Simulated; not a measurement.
# HF on a two-dimensional sheet of C: a line through a two-coordinate scan

How does the energy of HF on a two-dimensional sheet of C (8 atoms of substrate and one adsorbate in a 2 × 2 cell) vary with height of the HF axis above the plane of C1, at distance F9-H10 = 1.361 Å?

Program: an electronic-structure code. Level of theory: DFT PBE+D3(BJ), scalar-relativistic, plane waves, PAW. These are calculated values, not measurements.

11 further runs of the same task are left out: 11 set aside as unsound or not needed. Runs told in other sessions of the task aren't counted.

## Step 1: The system as given

It takes space group Cm (No. 8, monoclinic). The conventional cell has a = 8.541 Å, b = 4.931 Å, c = 18.000 Å, α = 90.00°, β = 90.00°, γ = 90.00°. C (site symmetry m) has 1 F at 1.05 Å and 1 H at 1.05 Å in its first shell of neighbours. Around C (site symmetry 1) lie 3 C at 1.42 Å. C (site symmetry m) is surrounded by 3 C at 1.42 Å. Around C (site symmetry m) lie 1 F at 1.09 Å. Around C (site symmetry 1) lie 3 C at 1.42 Å and 1 H at 1.47 Å. F (site symmetry m) has 2 C at 1.05 to 1.09 Å in its first shell of neighbours. H (site symmetry m) has 1 C at 1.05 Å in its first shell of neighbours.

Coordinates:

```xyz
10
Lattice="4.9313 0.0000 0.0000 -2.4657 4.2706 0.0000 0.0000 0.0000 18.0000" Properties=species:S:1:pos:R:3 pbc="T T T"
C     1.2328    0.7118    4.0000
C     0.0000    2.8471    4.0000
C     3.6985    0.7118    4.0000
C     2.4657    2.8471    4.0000
C     0.0000    1.4235    4.0000
C    -1.2328    3.5589    4.0000
C     2.4657    1.4235    4.0000
C     1.2328    3.5589    4.0000
F     0.6435    1.0520    4.8000
H     1.8222    0.3715    4.8000
```

This is the geometry of the first run shown, built on a cell relaxed beforehand with the same method.

## Step 2: Plan of the line

Atoms count from 1 in the order of the input.

HF lies flat over one site of a rigid substrate while its bond length and height are varied.

The axes are (1) distance F9-H10: 8 values from 0.830 to 2.830 Å; (2) height of the HF axis above the plane of C1: 8 values from 0.80 to 3.60 Å.

Nothing else is relaxed. Points are written as (first, second).

## Step 3: Point (1.361 Å, 0.80 Å)

A dipole layer in the vacuum cancels the field that periodic copies would set up if the slab's two faces differ.

File input.yaml:

```yaml
crystal:
  lattice:
    - [4.9313048826, -1.0e-10, 0.0]
    - [-2.4656524413, 4.2706353022, 0.0]
    - [0.0, 0.0, 18.0000331944]
  atoms:
    - { symbol: C, position: [0.3333333333, 0.1666666667, 0.2222236565] }
    - { symbol: C, position: [0.3333333333, 0.6666666667, 0.2222236565] }
    - { symbol: C, position: [0.8333333333, 0.1666666667, 0.2222236565] }
    - { symbol: C, position: [0.8333333333, 0.6666666667, 0.2222236565] }
    - { symbol: C, position: [0.1666666667, 0.3333333333, 0.2222218124] }
    - { symbol: C, position: [0.1666666667, 0.8333333333, 0.2222218124] }
    - { symbol: C, position: [0.6666666667, 0.3333333333, 0.2222218124] }
    - { symbol: C, position: [0.6666666667, 0.8333333333, 0.2222218124] }
    - { symbol: F, position: [0.2536613464, 0.2463386536, 0.266668019] }
    - { symbol: H, position: [0.4130053203, 0.0869946797, 0.266668019] }
basis:
  ecutwfc: 420
kpoints:
  mp_grid: { grid: [6, 6, 1] }
hamiltonian:
  xc: pbe
  pseudopotentials: { kind: paw, paw: { folder: soft_1 } }
  dispersion: d3bj
scf:
  occupations: { method: gaussian, width: 0.1 }
output:
  forces: true
  eigenvalues: true
efield:
  axis: 3
  dipole_correction: true
  ramp_width: 0.04
```

Started as:

```
> dft run input.yaml --threads 1 --pin off --max-ram 3072MiB --backend cpu --events-out ev --progress --plain --runs-dir out
```

Log, cut to the lines that bear on the results:

```text
Warning: RAYON_NUM_THREADS=1 ignored (pool sized by the plan → 1); use --threads N
[...]
Pseudopotentials: kind: paw
Pseudopotential: C, paw, valence charge 4, recommended cutoff 420 eV (normal), <dir>
Pseudopotential: F, paw, valence charge 7, recommended cutoff 420 eV (normal), <dir>
Pseudopotential: H, paw, valence charge 1, recommended cutoff 420 eV (normal), <dir>
Functional definition: PBE
[...]
Crystal: 10 atoms, lattice volume = 379.077 Å³
Basis set: ecut = 420 eV, 7375 PW (Γ), exchange–correlation on 72×72×250 points (8 copies of the dense FFT grid, shifted against one another)
Bands: 30, of which v1, the nominal top of the filled ones, is band 20 counted from 1 (19 counted from 0)
Symmetry: 2 space group operations
Space group: Cm (ITA 8), of the structure as read, at distance tolerance 7.2e-5 Å
k-points: 13 of 36 (time reversal used)
[...]
SCF iter   1: F=—  HF=-2815.489406 eV  |F-HF|=—  |Δ(HF+E_count)|=         —  Δρ=6.28e-2  dr2=1.57e1  ethr=3.10e-3  p=0.000 e·Å  D=2.18e-7 V/Å  ΔV_dip=-0.00 eV  dr2_dipole=1.25e-1  V_vac-E_F(+/−)=6.68/6.68 eV  ⟨swp⟩=7.5  Hψ=2401  notcnv=0  defer=13
[...]
SCF iter  10: F=-2809.269185 eV  HF=-2809.269185 eV  |F-HF|=1.07e-7  |Δ(HF+E_count)|=   3.12e-7  Δρ=1.49e-6  dr2=6.57e-9  ethr=2.50e-10  p=0.119 e·Å  D=5.67e-2 V/Å  ΔV_dip=-1.02 eV  dr2_dipole=1.50e-10  V_vac-E_F(+/−)=2.25/3.27 eV  ⟨swp⟩=21.7  Hψ=3355  notcnv=0
[...]
SCF converged after 10 iterations
Free energy (F): -2809.269185 eV
[...]
E sigma→0 (E₀):  -2809.266443 eV
Entropy (-TS):   -0.005484 eV (-0.548 meV/atom)
Fermi energy:    -0.317396 eV
Dipole field:    D = 0.056734 V/Å  (p = 0.118852 e·Å, saw-weighted, corrected)
Work function:   Φ+ = 2.2486 eV   Φ− = 3.2696 eV
Levels:          The Fermi level and band energies are counted from a zero that moves with the ramp; work functions are not
[...]
--- Forces (eV/Å), atoms counted from 1 ---
  atom   1  C     20.02748019   -11.56287108   -30.86521248
  atom   2  C      0.04876457     2.85463989    -1.22105258
  atom   3  C     -2.44780838    -1.46955130    -1.22105258
  atom   4  C     -0.01319344     0.00761723     0.22944027
  atom   5  C    -20.55808354    11.86921506   -20.83508235
  atom   6  C      0.90604964    -4.07616666    -1.39689434
  atom   7  C      3.98308870     1.25342132    -1.39689434
  atom   8  C     -0.65736270     0.37952853    -0.40711397
[...]
--- Band table (eV; the first three rows and the last of 13) ---
[...]
```

Wall time 7.4 s (1 thread of Intel Xeon 6975P-C (Granite Rapids), shared host); peak memory 0.55 GiB.

This gives work function 2.25 eV (top face), 3.27 eV (bottom face); dipole along +c 0.119 e·Å per cell.

## Step 4: The run at (1.361 Å, 1.44 Å)

input.yaml: that of step 3 with these lines changed.

```diff
@@ -14,4 +14,4 @@
     - { symbol: C, position: [0.6666666667, 0.8333333333, 0.2222218124] }
-    - { symbol: F, position: [0.2536613464, 0.2463386536, 0.266668019] }
-    - { symbol: H, position: [0.4130053203, 0.0869946797, 0.266668019] }
+    - { symbol: F, position: [0.2536613464, 0.2463386536, 0.302223509] }
+    - { symbol: H, position: [0.4130053203, 0.0869946797, 0.302223509] }
 basis:
```

Started as:

```
> dft run input.yaml --threads 1 --pin off --max-ram 3072MiB --backend cpu --events-out ev --progress --plain --runs-dir out
```

Log, cut to the lines that bear on the results:

```text
Warning: RAYON_NUM_THREADS=1 ignored (pool sized by the plan → 1); use --threads N
[...]
Pseudopotentials: kind: paw
Pseudopotential: C, paw, valence charge 4, recommended cutoff 420 eV (normal), <dir>
Pseudopotential: F, paw, valence charge 7, recommended cutoff 420 eV (normal), <dir>
Pseudopotential: H, paw, valence charge 1, recommended cutoff 420 eV (normal), <dir>
Functional definition: PBE
[...]
Crystal: 10 atoms, lattice volume = 379.077 Å³
Basis set: ecut = 420 eV, 7375 PW (Γ), exchange–correlation on 72×72×250 points (8 copies of the dense FFT grid, shifted against one another)
Bands: 30, of which v1, the nominal top of the filled ones, is band 20 counted from 1 (19 counted from 0)
Symmetry: 2 space group operations
Space group: Cm (ITA 8), of the structure as read, at distance tolerance 7.2e-5 Å
k-points: 13 of 36 (time reversal used)
[...]
SCF converged after 10 iterations
Free energy (F): -2825.560810 eV
[...]
E sigma→0 (E₀):  -2825.560810 eV
Entropy (-TS):   -0.000001 eV (-0.000 meV/atom)
Fermi energy:    -1.311261 eV
Dipole field:    D = -0.002499 V/Å  (p = -0.005235 e·Å, saw-weighted, corrected)
Work function:   Φ+ = 3.7680 eV   Φ− = 3.7228 eV
Levels:          The Fermi level and band energies are counted from a zero that moves with the ramp; work functions are not
[...]
--- Forces (eV/Å), atoms counted from 1 ---
  atom   1  C      1.92037956    -1.10873166    -3.54245195
  atom   2  C      0.28344097     0.35194511    -0.87953806
  atom   3  C     -0.16307292    -0.42143963    -0.87953806
  atom   4  C     -0.16382227     0.09458283    -0.05822755
  atom   5  C     -3.49633861     2.01861204    -4.00052556
  atom   6  C      0.25181926    -1.44425641    -0.47559099
  atom   7  C      1.37667236     0.50404633    -0.47559099
  atom   8  C      0.09696961    -0.05598543    -0.36105511
[...]
--- Band table (eV; the first three rows and the last of 13) ---
[...]
```

Wall time 8.4 s (1 thread of Intel Xeon 6975P-C (Granite Rapids), shared host); peak memory 0.55 GiB.

This gives gap on the mesh 0.59 eV (a mesh can miss band crossings, so it may be none); dipole along +c -0.005 e·Å per cell.

## Step 5: Grid point (1.361 Å, 1.76 Å)

input.yaml: that of step 4 with these lines changed.

```diff
@@ -14,4 +14,4 @@
     - { symbol: C, position: [0.6666666667, 0.8333333333, 0.2222218124] }
-    - { symbol: F, position: [0.2536613464, 0.2463386536, 0.302223509] }
-    - { symbol: H, position: [0.4130053203, 0.0869946797, 0.302223509] }
+    - { symbol: F, position: [0.2536613464, 0.2463386536, 0.320001254] }
+    - { symbol: H, position: [0.4130053203, 0.0869946797, 0.320001254] }
 basis:
```

Started as:

```
> dft run input.yaml --threads 1 --pin off --max-ram 3072MiB --backend cpu --events-out ev --progress --plain --runs-dir out
```

Log, cut to the lines that bear on the results:

```text
Warning: RAYON_NUM_THREADS=1 ignored (pool sized by the plan → 1); use --threads N
[...]
Pseudopotentials: kind: paw
Pseudopotential: C, paw, valence charge 4, recommended cutoff 420 eV (normal), <dir>
Pseudopotential: F, paw, valence charge 7, recommended cutoff 420 eV (normal), <dir>
Pseudopotential: H, paw, valence charge 1, recommended cutoff 420 eV (normal), <dir>
Functional definition: PBE
[...]
Crystal: 10 atoms, lattice volume = 379.077 Å³
Basis set: ecut = 420 eV, 7375 PW (Γ), exchange–correlation on 72×72×250 points (8 copies of the dense FFT grid, shifted against one another)
Bands: 30, of which v1, the nominal top of the filled ones, is band 20 counted from 1 (19 counted from 0)
Symmetry: 2 space group operations
Space group: Cm (ITA 8), of the structure as read, at distance tolerance 7.2e-5 Å
k-points: 13 of 36 (time reversal used)
[...]
SCF converged after 10 iterations
Free energy (F): -2828.190250 eV
[...]
E sigma→0 (E₀):  -2828.189910 eV
Entropy (-TS):   -0.000680 eV (-0.068 meV/atom)
Fermi energy:    -1.732754 eV
Dipole field:    D = -0.005628 V/Å  (p = -0.011789 e·Å, saw-weighted, corrected)
Work function:   Φ+ = 4.2233 eV   Φ− = 4.1220 eV
Levels:          The Fermi level and band energies are counted from a zero that moves with the ramp; work functions are not
[...]
--- Forces (eV/Å), atoms counted from 1 ---
  atom   1  C      1.21024346    -0.69873439    -2.36532630
  atom   2  C      0.23595632    -0.15378773    -0.40620027
  atom   3  C      0.25116225    -0.12745030    -0.40620027
  atom   4  C     -0.07939265     0.04583737    -0.01340674
  atom   5  C     -1.69147071     0.97657107    -2.09322890
  atom   6  C     -0.11493054    -0.48159954    -0.42617568
  atom   7  C      0.35961217     0.34033254    -0.42617568
  atom   8  C      0.09596927    -0.05540788    -0.08756539
[...]
--- Band table (eV; the first three rows and the last of 13) ---
[...]
```

Run time: 7.5 s. Hardware: 1 thread of Intel Xeon 6975P-C (Granite Rapids), shared host; peak memory 0.54 GiB.

This gives gap on the mesh 0.27 eV (a mesh can miss band crossings, so it may be none); dipole along +c -0.012 e·Å per cell.

## Step 6: The run at (1.361 Å, 2.60 Å)

input.yaml: that of step 5 with these lines changed.

```diff
@@ -14,4 +14,4 @@
     - { symbol: C, position: [0.6666666667, 0.8333333333, 0.2222218124] }
-    - { symbol: F, position: [0.2536613464, 0.2463386536, 0.320001254] }
-    - { symbol: H, position: [0.4130053203, 0.0869946797, 0.320001254] }
+    - { symbol: F, position: [0.2536613464, 0.2463386536, 0.3666678346] }
+    - { symbol: H, position: [0.4130053203, 0.0869946797, 0.3666678346] }
 basis:
```

Started as:

```
> dft run input.yaml --threads 1 --pin off --max-ram 3072MiB --backend cpu --events-out ev --progress --plain --runs-dir out
```

Log, cut to the lines that bear on the results:

```text
Warning: RAYON_NUM_THREADS=1 ignored (pool sized by the plan → 1); use --threads N
[...]
Pseudopotentials: kind: paw
Pseudopotential: C, paw, valence charge 4, recommended cutoff 420 eV (normal), <dir>
Pseudopotential: F, paw, valence charge 7, recommended cutoff 420 eV (normal), <dir>
Pseudopotential: H, paw, valence charge 1, recommended cutoff 420 eV (normal), <dir>
Functional definition: PBE
[...]
Crystal: 10 atoms, lattice volume = 379.077 Å³
Basis set: ecut = 420 eV, 7375 PW (Γ), exchange–correlation on 72×72×250 points (8 copies of the dense FFT grid, shifted against one another)
Bands: 30, of which v1, the nominal top of the filled ones, is band 20 counted from 1 (19 counted from 0)
Symmetry: 2 space group operations
Space group: Cm (ITA 8), of the structure as read, at distance tolerance 7.2e-5 Å
k-points: 13 of 36 (time reversal used)
[...]
SCF converged after 11 iterations
Free energy (F): -2830.401071 eV
[...]
E sigma→0 (E₀):  -2830.397207 eV
Entropy (-TS):   -0.007728 eV (-0.773 meV/atom)
Fermi energy:    -1.992710 eV
Dipole field:    D = -0.017902 V/Å  (p = -0.037504 e·Å, saw-weighted, corrected)
Work function:   Φ+ = 4.5824 eV   Φ− = 4.2601 eV
Levels:          The Fermi level and band energies are counted from a zero that moves with the ramp; work functions are not
[...]
--- Forces (eV/Å), atoms counted from 1 ---
  atom   1  C      0.00197591    -0.00114079    -0.25101261
  atom   2  C      0.04500581    -0.11246991    -0.03071756
  atom   3  C      0.11990470     0.01725878    -0.03071756
  atom   4  C     -0.00782646     0.00451861     0.03135151
  atom   5  C     -0.07426889     0.04287916    -0.19682541
  atom   6  C     -0.05247709     0.01406757    -0.03667067
  atom   7  C     -0.03842142     0.03841271    -0.03667067
  atom   8  C      0.02091238    -0.01207377     0.02724204
[...]
--- Band table (eV; the first three rows and the last of 13) ---
[...]
```

Wall time 7.2 s (1 thread of Intel Xeon 6975P-C (Granite Rapids), shared host); peak memory 0.55 GiB.

From the log: work function 4.58 eV (top face), 4.26 eV (bottom face); gap on the mesh 0.03 eV, too small against the smearing to count; dipole along +c -0.038 e·Å per cell.

## Step 7: The run at (1.361 Å, 3.00 Å)

input.yaml: that of step 6 with these lines changed.

```diff
@@ -14,4 +14,4 @@
     - { symbol: C, position: [0.6666666667, 0.8333333333, 0.2222218124] }
-    - { symbol: F, position: [0.2536613464, 0.2463386536, 0.3666678346] }
-    - { symbol: H, position: [0.4130053203, 0.0869946797, 0.3666678346] }
+    - { symbol: F, position: [0.2536613464, 0.2463386536, 0.3888900159] }
+    - { symbol: H, position: [0.4130053203, 0.0869946797, 0.3888900159] }
 basis:
```

Started as:

```
> dft run input.yaml --threads 1 --pin off --max-ram 3072MiB --backend cpu --events-out ev --progress --plain --runs-dir out
```

Log, cut to the lines that bear on the results:

```text
[...]
SCF converged after 10 iterations
Free energy (F): -2830.498951 eV
[...]
E sigma→0 (E₀):  -2830.494942 eV
Entropy (-TS):   -0.008018 eV (-0.802 meV/atom)
Fermi energy:    -2.001570 eV
Dipole field:    D = -0.019112 V/Å  (p = -0.040038 e·Å, saw-weighted, corrected)
Work function:   Φ+ = 4.5983 eV   Φ− = 4.2544 eV
Levels:          The Fermi level and band energies are counted from a zero that moves with the ramp; work functions are not
[...]
--- Forces (eV/Å), atoms counted from 1 ---
  atom   1  C     -0.03050510     0.01761213    -0.05595133
  atom   2  C      0.01829044    -0.05883924    -0.00258303
  atom   3  C      0.06010150     0.01357964    -0.00258303
  atom   4  C     -0.00879533     0.00507798     0.02166553
  atom   5  C     -0.00592124     0.00341863    -0.04297531
  atom   6  C     -0.02336736     0.01103589    -0.00017776
  atom   7  C     -0.02124104     0.01471878    -0.00017776
  atom   8  C      0.01578279    -0.00911220     0.01826773
[...]
--- Band table (eV; the first three rows and the last of 13) ---
[...]
```

Run time: 7.1 s. Hardware: 1 thread of Intel Xeon 6975P-C (Granite Rapids), shared host; peak memory 0.55 GiB.

Read from this run: work function 4.60 eV (top face), 4.25 eV (bottom face); dipole along +c -0.040 e·Å per cell.

## Step 8: Grid point (1.361 Å, 3.60 Å)

input.yaml: that of step 7 with these lines changed.

```diff
@@ -14,4 +14,4 @@
     - { symbol: C, position: [0.6666666667, 0.8333333333, 0.2222218124] }
-    - { symbol: F, position: [0.2536613464, 0.2463386536, 0.3888900159] }
-    - { symbol: H, position: [0.4130053203, 0.0869946797, 0.3888900159] }
+    - { symbol: F, position: [0.2536613464, 0.2463386536, 0.4222232877] }
+    - { symbol: H, position: [0.4130053203, 0.0869946797, 0.4222232877] }
 basis:
```

Started as:

```
> dft run input.yaml --threads 1 --pin off --max-ram 3072MiB --backend cpu --events-out ev --progress --plain --runs-dir out
```

Log, cut to the lines that bear on the results:

```text
[...]
SCF converged after 9 iterations
Free energy (F): -2830.488051 eV
[...]
E sigma→0 (E₀):  -2830.484051 eV
Entropy (-TS):   -0.007999 eV (-0.800 meV/atom)
Fermi energy:    -2.008505 eV
Dipole field:    D = -0.020354 V/Å  (p = -0.042639 e·Å, saw-weighted, corrected)
Work function:   Φ+ = 4.6148 eV   Φ− = 4.2485 eV
Levels:          The Fermi level and band energies are counted from a zero that moves with the ramp; work functions are not
[...]
--- Forces (eV/Å), atoms counted from 1 ---
  atom   1  C     -0.01847523     0.01066668     0.00275137
  atom   2  C      0.00601988    -0.02202170     0.00441420
  atom   3  C      0.02208129     0.00579748     0.00441420
  atom   4  C     -0.00475867     0.00274742     0.01132598
  atom   5  C      0.00480479    -0.00277404     0.00410307
  atom   6  C     -0.00815710     0.00452583     0.00770648
  atom   7  C     -0.00799803     0.00480134     0.00770648
  atom   8  C      0.00727500    -0.00420023     0.00965593
[...]
--- Band table (eV; the first three rows and the last of 13) ---
[...]
```

Run time: 6.8 s. Hardware: 1 thread of Intel Xeon 6975P-C (Granite Rapids), shared host; peak memory 0.54 GiB.

Read from this run: work function 4.61 eV (top face), 4.25 eV (bottom face); dipole along +c -0.043 e·Å per cell.

## Step 9: What came out

```
height of the HF axis above the plane of C1 (Å)  step  energy (eV)  slope (eV per Å)  band gap on the k-mesh (eV)  dipole moment (e·Å)
                                           0.80     3         21.2             −57.1                         0.00                0.119
                                           1.12     –          9.8             −21.6                         0.96                0.046
                                           1.44     4          4.9             −10.7                         0.59               −0.005
                                           1.76     5          2.3              −6.2                         0.27               −0.012
                                           2.08     –          0.9              −2.9                         0.09               −0.028
                                           2.60     6         0.10              −0.5                         0.03               −0.037
                                           3.00     7          0.0              −0.1                         0.00               −0.040
                                           3.60     8        0.011               0.1                         0.00               −0.043
```

Energies count from the lowest point of the line. Rows without a step come from runs not printed here or follow by symmetry. Slopes come from the forces (and the stress, where the cell changes), not from differences of energies.

In words: The lowest point computed on the line is at 3.00 Å. The highest point computed, at 0.80 Å, lies 21.2 eV above the lowest. The gap on the mesh reads zero on part of the line; semilocal functionals close small gaps early. This is one cut through a surface in two coordinates; the map's lowest point lies off it. The gap on the mesh closes on part of the grid. The runs have no spin polarisation; an open-shell atom or a torn bond's fragment regains its moment more than about 2.3 Å from its partners, so points where that holds lie too high, by up to some tenths of an eV; an intact closed-shell molecule is not affected. Spin polarisation is off in the runs that give these values; a magnetic solution could lie lower. Where forces pass 15 eV/Å atoms stand far too close, the PAW spheres overlap strongly and those numbers are rough.
